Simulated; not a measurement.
**Pd in [Kr] 4d10: an all-electron calculation**

What are the levels of neutral palladium, how large are its shells, and how does its energy divide?

The numbers are computed with a radial shooting solver on a logarithmic mesh, Libxc functionals (Dirac Kohn-Sham, LDA (Slater exchange, VWN5 correlation), spin-unpolarised, spherical densities, finite nucleus), except any that are marked as measured or tabulated.

## 1. What is computed

* element: palladium (Z = 46)
* charge: 0
* electrons: 46
* configuration: [Kr] 4d10
* nuclear rms radius: 4.5318 fm

The outer shells:

Pd
```
[Kr] core
4d [↑↓][↑↓][↑↓][↑↓][↑↓]
```

## 2. The run

Settings of this run:

```text
Z 46
configuration [Kr] 4d10
relativity Dirac
functional lda,vwn5
spin unpolarised
j_filling energy
nucleus finite rms 4.5318 fm
c 137.035999084
```

The run is started by

```
$ python run_ks.py task.json out
```

All runs below come from this command, one after another.

Q: Predict the outcome of this run.

**Answer**, as computed:

```
                        quantity                   value
                    total energy     -5042.10258 hartree
exchange-correlation share of it                  2.77 %
                            −T/E                  1.0442
          highest occupied level        4d5/2, -4.142 eV
    most extended occupied level  4d5/2, <r> = 1.61 bohr
 radius at density 0.001 e/bohr³               4.08 bohr
    maxima of the radial density                       4
         ionisation energy, NIST         8.337 (exp.) eV
```

What this shows: 4 principal shells are occupied and 4 maxima appear in the radial density. −T/E is 1.044: with relativity the kinetic term as defined here no longer equals −E. Minus the highest eigenvalue, 4.142 eV, is 50 % of the tabulated ionisation energy (8.337 eV); the potential of a semilocal functional falls off too fast, so its top eigenvalue is too shallow. 

**Sources of the measured values.**

From NIST: ionisation energy of Pd 8.33684 eV.

The run behind this took 0.17 s (wall time) on one thread (processor not recorded).
